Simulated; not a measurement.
# C₂H₇AlO₂: one molecule under many settings

How do the results and run time of C₂H₇AlO₂ respond when the settings are drawn wide?

The runs use an electronic-structure code, Gaussian basis; the settings change from run to run.

## (1) The relaxed structure

An earlier PBE0-D4 in a triple-zeta def2 set relaxation fixed the geometry.

SMILES `C[O][Al]([CH3])[OH]`, 12 atoms, charge 0, spin multiplicity 1.

Atoms are counted from 1 here; the program's logs count them from 0.

Bond lengths: C1–O2 1.395 Å, C1–H6 1.096 Å, C1–H7 1.098 Å, C1–H8 1.096 Å, O2–Al3 1.690 Å, Al3–C4 1.938 Å, Al3–O5 1.694 Å, C4–H9 1.094 Å, C4–H10 1.092 Å, C4–H11 1.094 Å, O5–H12 0.956 Å. Angles: O2–C1–H6 110.3°, O2–C1–H7 112.8°, O2–C1–H8 110.3°, H6–C1–H7 107.8°, H6–C1–H8 107.7°, H7–C1–H8 107.8°, C1–O2–Al3 134.5°, O2–Al3–C4 123.0°, O2–Al3–O5 117.2°, C4–Al3–O5 119.8°, Al3–C4–H9 111.4°, Al3–C4–H10 111.3°, Al3–C4–H11 111.3°, H9–C4–H10 107.9°, H9–C4–H11 106.8°, H10–C4–H11 107.9°, Al3–O5–H12 122.1°.

## (2) r2SCAN50/aug-cc-pVTZ


Input file in.yaml:

```yaml
crystal:
  periodic: [false, false, false]
  atoms:
    - {symbol: C, position_ang: [-1.096922, -0.002551, 1.425322]}
    - {symbol: O, position_ang: [-0.185641, 0.584778, 1.416773]}
    - {symbol: Al, position_ang: [0.928332, 0.320452, -0.098289]}
    - {symbol: C, position_ang: [0.209104, -0.287642, -1.460964]}
    - {symbol: O, position_ang: [2.324840, 1.486150, 0.049718]}
    - {symbol: H, position_ang: [-2.223643, 0.496955, 1.912070]}
    - {symbol: H, position_ang: [-1.925445, -1.144610, 0.699789]}
    - {symbol: H, position_ang: [-1.533438, -1.261545, 2.167299]}
    - {symbol: H, position_ang: [-0.920982, -0.278657, -1.914075]}
    - {symbol: H, position_ang: [1.160474, -0.022159, -2.654922]}
    - {symbol: H, position_ang: [0.701852, -1.752427, -1.641808]}
    - {symbol: H, position_ang: [2.463828, 1.773083, 0.909418]}
basis:
  gaussian: {orbitals: aug-cc-pVTZ, final_grid: {core_spheres: 20, valence_spheres: 16, degree: 47}, point_charges: [{charge: -1.00, position_ang: [6.250, 0.100, -0.736]}]}
hamiltonian: {xc: {name: r2SCAN50}, dispersion: d3bjatm, pseudopotentials: {relativity: scalar}}
```

Run with:

```bash
> dft run in.yaml --threads 4 --pin off --events-out ev --progress --plain --max-ram 10444MiB
```

The program printed:

```text
Functional definition: r2SCAN50
  name "r2SCAN50"
  cite "Bursch, Neugebauer, Ehlert & Grimme, J. Chem. Phys. 156, 134105 (2022) doi:10.1063/5.0086040"
  cite "Furness, Kaplan, Ning, Perdew & Sun, J. Phys. Chem. Lett. 11, 8208 (2020) doi:10.1021/acs.jpclett.0c02405"
  cite "Furness, Kaplan, Ning, Perdew & Sun, J. Phys. Chem. Lett. 11, 9248 (2020) doi:10.1021/acs.jpclett.0c03077"
  parent r2scan
  parameter a = 0.5
  parameter k0 = 0.174
  parameter k1 = 0.065
  parameter a1 = 4.9479
  exchange = (1 - a)*r2scan_x(k0 = k0, k1 = k1, a1 = a1) + a*exact_x
  correlation = r2scan_c
1739 factors; their error is unknown
mean field evaluation 1: about -12868.7427 eV, gradient 7.7e1 eV
mean field evaluation 2: about -12862.0003 eV, gradient 9.3e1 eV
mean field evaluation 4: about -12880.2442 eV, gradient 4.4e0 eV
mean field evaluation 8: about -12880.2922 eV, gradient 1.1e-1 eV
mean field evaluation 16: about -12880.3278 eV, gradient 5.1e-4 eV
mean field -12880.32780789 eV, -473.3433163401 hartree, gradient 4.9e-5 eV, S^2 0.000000; 0 other end points of the search recorded, 0 dependent functions left out
reference -12880.32782512 eV, -473.3433169735 hartree; 24, 24 occupied and 371, 371 virtual orbitals, 1739 factors
Total energy: -12880.42440005 eV, -473.3468660366 hartree
Relativity: scalar
```

Wall time 9.5 s (4 threads of Arm Neoverse V2, shared host); peak memory 1.1 GiB.

## (3) PBE-QIDH/aug-cc-pVDZ

This run has relativity set to none, high accuracy.

Input file in.yaml:

```yaml
crystal:
  periodic: [false, false, false]
  atoms:
    - {symbol: C, position_ang: [-1.404712, -0.274329, 1.507092]}
    - {symbol: O, position_ang: [-0.217861, 0.396425, 1.210827]}
    - {symbol: Al, position_ang: [0.797433, 0.468388, -0.138708]}
    - {symbol: C, position_ang: [0.451393, -0.514733, -1.773049]}
    - {symbol: O, position_ang: [2.171028, 1.453755, -0.023370]}
    - {symbol: H, position_ang: [-2.196080, 0.442873, 1.751569]}
    - {symbol: H, position_ang: [-1.761403, -0.896017, 0.674912]}
    - {symbol: H, position_ang: [-1.266080, -0.926899, 2.376204]}
    - {symbol: H, position_ang: [-0.519753, -0.248570, -2.200514]}
    - {symbol: H, position_ang: [1.216675, -0.314595, -2.525862]}
    - {symbol: H, position_ang: [0.432118, -1.593459, -1.591853]}
    - {symbol: H, position_ang: [2.374242, 1.952061, 0.766652]}
basis:
  gaussian: {orbitals: aug-cc-pVDZ}
hamiltonian: {xc: {name: PBE-QIDH}, pseudopotentials: {relativity: none}}
accuracy: high
output: {forces: true}
```

Same command.

The program printed (excerpt; [...] marks lines left out):

```text
Functional definition: PBE-QIDH
  name "PBE-QIDH"
  cite "Brémond, Sancho-García, Pérez-Jiménez & Adamo, J. Chem. Phys. 141, 031101 (2014) doi:10.1063/1.4890314"
  cite "Perdew, Burke & Ernzerhof, Phys. Rev. Lett. 77, 3865 (1996) doi:10.1103/PhysRevLett.77.3865"
[...]
3594 factors; integrals over basis functions are off by at most 3.6e-9 eV
[...]
mean field -12860.26726920 eV, -472.6061051409 hartree, gradient 4.9e-8 eV, S^2 0.000000; 0 other end points of the search recorded, 0 dependent functions left out
9 core orbitals not correlated: weight in the atoms' cores, before any rotation towards them, 1.000 or more for the frozen orbitals, at most 0.000 for the correlated occupied ones
reference -12860.26727295 eV, -472.6061052786 hartree; 15, 15 occupied and 158, 158 virtual orbitals, 3594 factors
second order -23.62774483 eV of doubles, -0.00000000 eV of singles
[...]
Atom 2 at     0.797433     0.468388    -0.138708 Å, force    -0.172787    -0.345156    -0.499768 eV/Å
Atom 3 at     0.451393    -0.514733    -1.773049 Å, force     0.001899    -0.012769    -0.029860 eV/Å
Atom 4 at     2.171028     1.453755    -0.023370 Å, force     0.610748     0.480865     0.145711 eV/Å
Atom 5 at    -2.196080     0.442873     1.751569 Å, force    -0.033755     0.058111     0.010001 eV/Å
Atom 6 at    -1.761403    -0.896017     0.674912 Å, force    -0.011450    -0.038574    -0.067474 eV/Å
Atom 7 at    -1.266080    -0.926899     2.376204 Å, force     0.028407    -0.033563     0.051811 eV/Å
Atom 8 at    -0.519753    -0.248570    -2.200514 Å, force    -0.120753     0.041116    -0.053656 eV/Å
Atom 9 at     1.216675    -0.314595    -2.525862 Å, force     0.091856     0.024709    -0.089611 eV/Å
Atom 10 at     0.432118    -1.593459    -1.591853 Å, force     0.004067    -0.136039     0.026469 eV/Å
Atom 11 at     2.374242     1.952061     0.766652 Å, force    -0.025533    -0.058374    -0.090378 eV/Å
Dipole moment:    -0.227534    -0.130469     0.053728 e Å
```

It took 27 s on 4 threads of Arm Neoverse V2, shared host; peak memory 1.1 GiB.

Largest force 0.791 eV/Å, dipole 1.29 D.

## (4) B97M-V/def2-TZVPP

Set apart from the defaults: multiplicity 3, finite nuclei.

Changes to in.yaml since step 3:

```diff
@@ -16,5 +16,4 @@
 basis:
-  gaussian: {orbitals: aug-cc-pVDZ}
-hamiltonian: {xc: {name: PBE-QIDH}, pseudopotentials: {relativity: none}}
-accuracy: high
-output: {forces: true}
+  gaussian: {orbitals: def2-TZVPP, nuclear_model: gaussian}
+magnetization: {spin_polarized: true, initial_magnetization: 2}
+hamiltonian: {xc: {name: B97M-V}}
```

Launched as before.

The program printed (excerpt; [...] marks lines left out):

```text
Functional definition: B97M-V
  name "B97M-V"
  cite "Mardirossian & Head-Gordon, J. Chem. Phys. 142, 074111 (2015) doi:10.1063/1.4907719"
  cite "Becke, J. Chem. Phys. 107, 8554 (1997) doi:10.1063/1.475007"
  cite "Vydrov & Van Voorhis, J. Chem. Phys. 133, 244103 (2010) doi:10.1063/1.3521275"
  # Of w^i u^j: cxij and so on, Table III.
[...]
  gx(w, u) = cx00 + cx01*u + cx02*u^2 + (cx10 + cx11*u)*w
  gss(w, u) = css00 + css02*u^2 + css10*w + (css32*w^3 + css42*w^4)*u^2
  gos(w, u) = cos00 + cos01*u + cos03*u^3 + cos10*w + cos32*w^3*u^2
[...]
      + integral(e_c_pw_mod_opposite_spin*gos(b97_w_opposite, b97_u_opposite)) + vv10(b, c)
1344 factors; their error is unknown
[...]
mean field -12876.32690240 eV, -473.1962857755 hartree, gradient 9.8e-6 eV, S^2 2.004043; 10 other end points of the search recorded, 0 dependent functions left out
reference -12876.32697748 eV, -473.1962885345 hartree; 25, 23 occupied and 239, 241 virtual orbitals, 1344 factors
Total energy: -12876.32697748 eV, -473.1962885345 hartree
```

It took 76 s on 4 threads of Arm Neoverse V2, shared host; peak memory 1.1 GiB.

⟨S²⟩ 2.004.

## (5) r2SCAN0/def2-TZVPP

This run has charge +1, multiplicity 2, coordinates scaled by 0.96, the search for lower states set to off.

Input file in.yaml:

```yaml
crystal:
  periodic: [false, false, false]
  atoms:
    - {symbol: C, position_ang: [-1.348524, -0.263356, 1.446809]}
    - {symbol: O, position_ang: [-0.209147, 0.380568, 1.162394]}
    - {symbol: Al, position_ang: [0.765536, 0.449653, -0.133160]}
    - {symbol: C, position_ang: [0.433338, -0.494143, -1.702127]}
    - {symbol: O, position_ang: [2.084187, 1.395604, -0.022435]}
    - {symbol: H, position_ang: [-2.108237, 0.425158, 1.681506]}
    - {symbol: H, position_ang: [-1.690947, -0.860176, 0.647915]}
    - {symbol: H, position_ang: [-1.215437, -0.889823, 2.281156]}
    - {symbol: H, position_ang: [-0.498962, -0.238627, -2.112494]}
    - {symbol: H, position_ang: [1.168008, -0.302011, -2.424828]}
    - {symbol: H, position_ang: [0.414833, -1.529721, -1.528178]}
    - {symbol: H, position_ang: [2.279272, 1.873978, 0.735986]}
basis:
  gaussian: {orbitals: def2-TZVPP}
total_charge: 1
magnetization: {spin_polarized: true, initial_magnetization: 1}
hamiltonian: {xc: {name: r2SCAN0}}
scf: {lower_state_search: off}
output: {forces: true}
```

Launched as before.

The program printed (excerpt; [...] marks lines left out):

```text
Functional definition: r2SCAN0
  name "r2SCAN0"
  cite "Bursch, Neugebauer, Ehlert & Grimme, J. Chem. Phys. 156, 134105 (2022) doi:10.1063/5.0086040"
  cite "Furness, Kaplan, Ning, Perdew & Sun, J. Phys. Chem. Lett. 11, 8208 (2020) doi:10.1021/acs.jpclett.0c02405"
  cite "Furness, Kaplan, Ning, Perdew & Sun, J. Phys. Chem. Lett. 11, 9248 (2020) doi:10.1021/acs.jpclett.0c03077"
  parent r2scan
[...]
1375 factors; their error is unknown
[...]
mean field -12869.62367694 eV, -472.9499467832 hartree, gradient 6.2e-6 eV, S^2 0.763933; 0 other end points of the search recorded, 0 dependent functions left out
[...]
reference -12869.62368975 eV, -472.9499472540 hartree; 24, 23 occupied and 240, 241 virtual orbitals, 1375 factors
Total energy: -12869.62368975 eV, -472.9499472540 hartree
Atom 0 at    -1.348524    -0.263356     1.446809 Å, force    -0.429922     0.563444     1.871979 eV/Å
[...]
Atom 4 at     2.084187     1.395604    -0.022435 Å, force     0.158656    -0.535306    -1.409700 eV/Å
Atom 5 at    -2.108237     0.425158     1.681506 Å, force    -1.186704     0.997897    -0.030942 eV/Å
Atom 6 at    -1.690947    -0.860176     0.647915 Å, force    -0.462837    -0.942559    -1.376858 eV/Å
Atom 7 at    -1.215437    -0.889823     2.281156 Å, force     0.292436    -1.180792     0.962518 eV/Å
Atom 8 at    -0.498962    -0.238627    -2.112494 Å, force    -1.436390     0.636431    -0.286844 eV/Å
Atom 9 at     1.168008    -0.302011    -2.424828 Å, force     1.489374     0.795347    -0.573081 eV/Å
Atom 10 at     0.414833    -1.529721    -1.528178 Å, force     0.043136    -1.452416     0.669151 eV/Å
Atom 11 at     2.279272     1.873978     0.735986 Å, force     0.812080     1.298651     1.639041 eV/Å
Dipole moment:    -0.659346    -0.418766     0.064996 e Å
Checks for a lower state left out: stability, starts, cluster_reference, orbital_swaps, neighbouring_geometries, increment
```

It took 11 s on 4 threads of Arm Neoverse V2, shared host; peak memory 0.81 GiB.

Largest force 3.254 eV/Å, ⟨S²⟩ 0.764.

## (6) B2GP-PLYP/def2-mTZVP

Options: high accuracy.

Input file in.yaml:

```yaml
crystal:
  periodic: [false, false, false]
  atoms:
    - {symbol: C, position_ang: [-1.404712, -0.274329, 1.507092]}
    - {symbol: O, position_ang: [-0.217861, 0.396425, 1.210827]}
    - {symbol: Al, position_ang: [0.797433, 0.468388, -0.138708]}
    - {symbol: C, position_ang: [0.451393, -0.514733, -1.773049]}
    - {symbol: O, position_ang: [2.171028, 1.453755, -0.023370]}
    - {symbol: H, position_ang: [-2.196080, 0.442873, 1.751569]}
    - {symbol: H, position_ang: [-1.761403, -0.896017, 0.674912]}
    - {symbol: H, position_ang: [-1.266080, -0.926899, 2.376204]}
    - {symbol: H, position_ang: [-0.519753, -0.248570, -2.200514]}
    - {symbol: H, position_ang: [1.216675, -0.314595, -2.525862]}
    - {symbol: H, position_ang: [0.432118, -1.593459, -1.591853]}
    - {symbol: H, position_ang: [2.374242, 1.952061, 0.766652]}
basis:
  gaussian: {orbitals: def2-mTZVP}
hamiltonian: {xc: {name: B2GP-PLYP}}
accuracy: high
```

Launched as before.

The program printed (excerpt; [...] marks lines left out):

```text
Functional definition: B2GP-PLYP
  name "B2GP-PLYP"
  cite "Karton, Tarnopolsky, Lamère, Schatz & Martin, J. Phys. Chem. A 112, 12868 (2008) doi:10.1021/jp801805p"
  cite "Becke, Phys. Rev. A 38, 3098 (1988) doi:10.1103/PhysRevA.38.3098"
  cite "Lee, Yang & Parr, Phys. Rev. B 37, 785 (1988) doi:10.1103/PhysRevB.37.785"
[...]
2669 factors; integrals over basis functions are off by at most 1.4e-8 eV
[...]
mean field -12864.15059734 eV, -472.7488148179 hartree, gradient 4.8e-8 eV, S^2 0.000000; 0 other end points of the search recorded, 0 dependent functions left out
9 core orbitals not correlated: weight in the atoms' cores, before any rotation towards them, 1.000 or more for the frozen orbitals, at most 0.000 for the correlated occupied ones
reference -12864.15062059 eV, -472.7488156723 hartree; 15, 15 occupied and 105, 105 virtual orbitals, 2669 factors
second order -23.04405542 eV of doubles, -0.00000000 eV of singles
Total energy: -12872.44648054 eV, -473.0536829023 hartree
```

Wall time 5 s (4 threads of Arm Neoverse V2, shared host); peak memory 0.57 GiB.

## (7) B97/cc-pVTZ-DK

Set apart from the defaults: a grid of angular degree 47.

Changes to in.yaml since step 6:

```diff
@@ -16,4 +16,3 @@
 basis:
-  gaussian: {orbitals: def2-mTZVP}
-hamiltonian: {xc: {name: B2GP-PLYP}}
-accuracy: high
+  gaussian: {orbitals: cc-pVTZ-DK, final_grid: {core_spheres: 20, valence_spheres: 16, degree: 47}}
+hamiltonian: {xc: {name: B97}}
```

The command is unchanged.

The program printed (excerpt; [...] marks lines left out):

```text
Functional definition: B97
  name "B97"
  cite "Becke, J. Chem. Phys. 107, 8554 (1997) doi:10.1063/1.475007"
[...]
      + integral(e_c_pw_opposite_spin*poly(b97_u_opposite, cos0, cos1, cos2))
1368 factors; their error is unknown
[...]
mean field -12897.43347853 eV, -473.9719381414 hartree, gradient 2.7e-5 eV, S^2 0.000000; 0 other end points of the search recorded, 0 dependent functions left out
reference -12897.43351018 eV, -473.9719393045 hartree; 24, 24 occupied and 228, 228 virtual orbitals, 1368 factors
Total energy: -12897.43351018 eV, -473.9719393045 hartree
Relativity: scalar
```

It took 3.4 s on 4 threads of Arm Neoverse V2, shared host; peak memory 0.49 GiB.

## (8) r2SCAN0/pcseg-2

Set apart from the defaults: multiplicity 3.

Changes to in.yaml since step 7:

```diff
@@ -16,3 +16,4 @@
 basis:
-  gaussian: {orbitals: cc-pVTZ-DK, final_grid: {core_spheres: 20, valence_spheres: 16, degree: 47}}
-hamiltonian: {xc: {name: B97}}
+  gaussian: {orbitals: pcseg-2}
+magnetization: {spin_polarized: true, initial_magnetization: 2}
+hamiltonian: {xc: {name: r2SCAN0}}
```

The command is unchanged.

The program printed (excerpt; [...] marks lines left out):

```text
Functional definition: r2SCAN0
  name "r2SCAN0"
  cite "Bursch, Neugebauer, Ehlert & Grimme, J. Chem. Phys. 156, 134105 (2022) doi:10.1063/5.0086040"
  cite "Furness, Kaplan, Ning, Perdew & Sun, J. Phys. Chem. Lett. 11, 8208 (2020) doi:10.1021/acs.jpclett.0c02405"
  cite "Furness, Kaplan, Ning, Perdew & Sun, J. Phys. Chem. Lett. 11, 9248 (2020) doi:10.1021/acs.jpclett.0c03077"
  parent r2scan
[...]
1266 factors; their error is unknown
[...]
mean field -12873.68686463 eV, -473.0992661767 hartree, gradient 3.0e-6 eV, S^2 2.014394; 6 other end points of the search recorded, 0 dependent functions left out
reference -12873.68688382 eV, -473.0992668822 hartree; 25, 23 occupied and 227, 229 virtual orbitals, 1266 factors
Total energy: -12873.68688382 eV, -473.0992668822 hartree
```

It took 30 s on 4 threads of Arm Neoverse V2, shared host; peak memory 1.1 GiB.

⟨S²⟩ 2.014.

## (9) RPA/cc-pVDZ

Options: unrestricted orbitals.

Changes to in.yaml since step 8:

```diff
@@ -16,4 +16,5 @@
 basis:
-  gaussian: {orbitals: pcseg-2}
-magnetization: {spin_polarized: true, initial_magnetization: 2}
-hamiltonian: {xc: {name: r2SCAN0}}
+  gaussian: {orbitals: cc-pVDZ}
+magnetization: {spin_polarized: true, initial_magnetization: 0}
+hamiltonian: {xc: {name: HF}}
+correlation: {method: rpa}
```

The command is unchanged.

The program printed:

```text
Functional definition: HF
  name "HF"
  cite "Fock, Z. Phys. 61, 126 (1930) doi:10.1007/BF01340294"
  parent pbe
  exchange = exact_x
  correlation = 0
999 factors; integrals over basis functions are off by at most 1.1e-3 eV
mean field evaluation 1: about -12827.1482 eV, gradient 3.4e1 eV
mean field evaluation 2: about -12827.2639 eV, gradient 3.4e1 eV
mean field evaluation 4: about -12831.9635 eV, gradient 2.5e0 eV
mean field evaluation 8: about -12832.0153 eV, gradient 1.5e-1 eV
mean field -12832.01554636 eV, -471.5678734761 hartree, gradient 6.9e-6 eV, S^2 0.000000; 0 other end points of the search recorded, 0 dependent functions left out
9 core orbitals not correlated: weight in the atoms' cores, before any rotation towards them, 1.000 or more for the frozen orbitals, at most 0.000 for the correlated occupied ones
reference -12832.01554636 eV, -471.5678734761 hartree; 15, 15 occupied and 85, 85 virtual orbitals, 999 factors
Total energy: -12854.60525940 eV, -472.3980301186 hartree
```

It took 0.8 s on 4 threads of Arm Neoverse V2, shared host.

⟨S²⟩ 0.000.

## (10) revPBE0/STO-3G

Changes to in.yaml since step 9:

```diff
@@ -16,5 +16,3 @@
 basis:
-  gaussian: {orbitals: cc-pVDZ}
-magnetization: {spin_polarized: true, initial_magnetization: 0}
-hamiltonian: {xc: {name: HF}}
-correlation: {method: rpa}
+  gaussian: {orbitals: STO-3G}
+hamiltonian: {xc: {name: revPBE0}}
```

Same command.

The program printed:

```text
Functional definition: revPBE0
  name "revPBE0"
  cite "Zhang & Yang, Phys. Rev. Lett. 80, 890 (1998) doi:10.1103/PhysRevLett.80.890"
  cite "Adamo & Barone, J. Chem. Phys. 110, 6158 (1999) doi:10.1063/1.478522"
  cite "Perdew, Burke & Ernzerhof, Phys. Rev. Lett. 77, 3865 (1996) doi:10.1103/PhysRevLett.77.3865"
  parameter a = 0.25
  parameter kappa = 1.245
  parameter beta = 0.06672455060314922
  exchange = (1 - a)*pbe_x(kappa = kappa, mu = beta*pi^2/3) + a*exact_x
  correlation = pbe_c(beta = beta)
477 factors; integrals over basis functions are off by at most 5.6e-5 eV
mean field evaluation 1: about -12712.8311 eV, gradient 3.1e1 eV
mean field evaluation 2: about -12711.9440 eV, gradient 3.7e1 eV
mean field evaluation 4: about -12715.9164 eV, gradient 1.3e0 eV
mean field evaluation 8: about -12715.8813 eV, gradient 1.6e-2 eV
mean field -12715.88125861 eV, -467.3000171199 hartree, gradient 3.7e-5 eV, S^2 0.000000; 0 other end points of the search recorded, 0 dependent functions left out
reference -12715.88128422 eV, -467.3000180610 hartree; 24, 24 occupied and 12, 12 virtual orbitals, 477 factors
Total energy: -12715.88128422 eV, -467.3000180610 hartree
```

It took 0.35 s on 4 threads of Arm Neoverse V2, shared host.

## (11) The runs in one table

| level | charge | multiplicity | geometry | functions | energy (eV) | time |
| --- | --- | --- | --- | --- | --- | --- |
| r2SCAN50/aug-cc-pVTZ | 0 | 1 | shaken, point charge | 395 | -12880.424 | 9.5 s |
| PBE-QIDH/aug-cc-pVDZ | 0 | 1 | relaxed | 182 | -12868.143 | 27 s |
| B97M-V/def2-TZVPP | 0 | 3 | relaxed | 264 | -12876.327 | 76 s |
| r2SCAN0/def2-TZVPP | 1 | 2 | scaled | 264 | -12869.624 | 11 s |
| B2GP-PLYP/def2-mTZVP | 0 | 1 | relaxed | 129 | -12872.446 | 5 s |
| B97/cc-pVTZ-DK | 0 | 1 | relaxed | 252 | -12897.434 | 3.4 s |
| r2SCAN0/pcseg-2 | 0 | 3 | relaxed | 252 | -12873.687 | 30 s |
| RPA/cc-pVDZ | 0 | 1 | relaxed | 109 | -12854.605 | 0.8 s |
| revPBE0/STO-3G | 0 | 1 | relaxed | 36 | -12715.881 | 0.35 s |

## (12) Results

| quantity | value |
| --- | --- |
| runs | 9 |
| quickest | revPBE0/STO-3G, 0.35 s |
| slowest | B97M-V/def2-TZVPP, 76 s |
| spread of total energies, same state and geometry | 181.6 eV |

In words: Run time spans a factor of 216, from revPBE0/STO-3G to B97M-V/def2-TZVPP. The jobs differ in tasks and options as well as level. Total energies at one charge and spin differ by 182 eV between levels, so only differences within one level mean anything. Some of these runs are scalar-relativistic and others not, which shifts the totals of all-electron atoms past neon by eV; core potentials, where a basis has them, take the core out of the total altogether. At the PBE0-D4/def2-TZVP geometry and in the same state, runs without warnings or point charges leave forces up to 0.79 eV/Å (PBE-QIDH/aug-cc-pVDZ).
